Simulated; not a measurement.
# Cu (I4/mmm): convergence test of the plane-wave cutoff

How high a cutoff does Cu (I4/mmm) need? A script is to give a convergence test of the plane-wave cutoff; the system is Cu (I4/mmm).

Program: an electronic-structure code, driven from Python. Level of theory: DFT r2SCAN, plane waves, PAW. These are calculated values, not measurements.

### 1 The system

The structure is tetragonal, space group I4/mmm (No. 139). Conventional cell: a = 2.886 Å, b = 2.886 Å, c = 2.752 Å, α = 90.00°, β = 90.00°, γ = 90.00°. Cu (site symmetry 4/mmm) is surrounded by 10 Cu at 2.46 to 2.75 Å.

No structure file is read: the coordinates are typed or built in the script.

### 2 Script

Contents of cu.py:

```python
import warnings

import dft
from ase import Atoms
from tabulate import tabulate

warnings.simplefilter("ignore", dft.DeckWarning)

atoms = Atoms(
    ["Cu"],
    scaled_positions=[
        (0.0, 0.0, 0.0),
    ],
    cell=[
        (-1.44279332, 1.44279332, 1.37608145),
        (1.44279332, -1.44279332, 1.37608145),
        (1.44279332, 1.44279332, -1.37608145),
    ],
    pbc=True,
)
system = dft.Crystal.from_ase(atoms)

base = (
    system.calculation()
    .kpoints(15, 15, 15)
    .functional("r2scan")
    .occupations("cold", width=100 * dft.meV)
    .forces()
    .stress()
)

rows = []
for value in [250, 325, 400, 475]:
    r = base.basis(value).run(threads=1, backend="cpu").report
    rows.append((value, r["free_energy_ev"] / len(r["lattice"]["sites"]), r["n_iterations"], sum(r["stress_gpa"][i][i] for i in range(3)) / 3, max(abs(f) for row in r["forces_ev_ang"] for f in row), r["n_pw"]))

print(tabulate(rows, headers=["cutoff (eV)", "F/atom (eV)", "iterations", "P (GPa)", "max component (eV/A)", "plane waves"], floatfmt=".4f", tablefmt="simple"))

for row in rows[:-1]:
    shift = 1000 * (row[1] - rows[-1][1])
    print(f"{row[0]}: {shift:+.2f} meV/atom" + ("  (within 1 meV)" if abs(shift) < 1 else ""))
```

### 3 What the engine is handed

The engine receives this input (first run):

```yaml
crystal:
  lattice:
    - [-1.44279332, 1.44279332, 1.37608145]
    - [1.44279332, -1.44279332, 1.37608145]
    - [1.44279332, 1.44279332, -1.37608145]
  atoms:
    - { symbol: Cu, position: [0.0, 0.0, 0.0] }
basis:
  ecutwfc: 250.0
kpoints:
  mp_grid:
    grid: [15, 15, 15]
hamiltonian:
  xc: r2scan
scf:
  occupations:
    method: cold
    width: 0.1
output:
  forces: true
  stress: true
```

### 4 Launch

On the command line:

```
> python cu.py
```

Output:

```text
  cutoff (eV)    F/atom (eV)    iterations    P (GPa)    max component (eV/A)    plane waves
-------------  -------------  ------------  ---------  ----------------------  -------------
          250     -6628.7934             7     1.8320                  0.0000             87
          325     -6631.1432             7     1.1832                  0.0000            141
          400     -6631.2022             6     0.3179                  0.0000            201
          475     -6631.2055             7     0.2821                  0.0000            281
250: +2412.09 meV/atom
325: +62.30 meV/atom
400: +3.31 meV/atom
```

Run time: 14 s. Hardware: 1 thread of Arm Neoverse V2, shared host; peak memory 0.43 GiB.

### 5 What changed from run to run

The engine's inputs for the other runs:

Run 2, against run 1:

```diff
@@ -9 +9 @@
-  ecutwfc: 250.0
+  ecutwfc: 325.0
```

Run 3, against run 1:

```diff
@@ -9 +9 @@
-  ecutwfc: 250.0
+  ecutwfc: 400.0
```

Run 4, against run 1:

```diff
@@ -9 +9 @@
-  ecutwfc: 250.0
+  ecutwfc: 475.0
```

### 6 The engine's runs

One row for each of the 4 runs:

```
run  cutoff (eV)  energy from run 4 (meV/atom)  pressure (GPa)  SCF cycles  CPU time (s)
  1          250                       2412.09            1.83           7           2.5
  2          325                         62.30            1.18           7           2.7
  3          400                          3.31            0.32           6           3.9
  4          475                          0.00            0.28           7           4.4
```

Energies are free energies F = E - TS of the smeared occupations. 

### 7 Results

```
                              quantity           value
                         runs compared               4
       last run but one, from the last  +3.31 meV/atom
within 5 meV/atom of the last run from             400
```

**Reading.** Runs 1, 2, 3, 4: each has a cutoff under the recommended one, so what rests on them isn't a property of the system. From cutoff 400 eV on it stays within 5 meV/atom of the last run, but not within 1. The energy falls with every larger basis, as the variational principle has it. Notes:
- Forces vanish by symmetry here and test nothing.
- Pressure is positive in compression.
- This isn't the structure that Cu takes at ambient conditions.
- Shifts are counted from the last row, which is itself no proven limit. Whether this is the phase that is stable at ambient conditions was not tested.
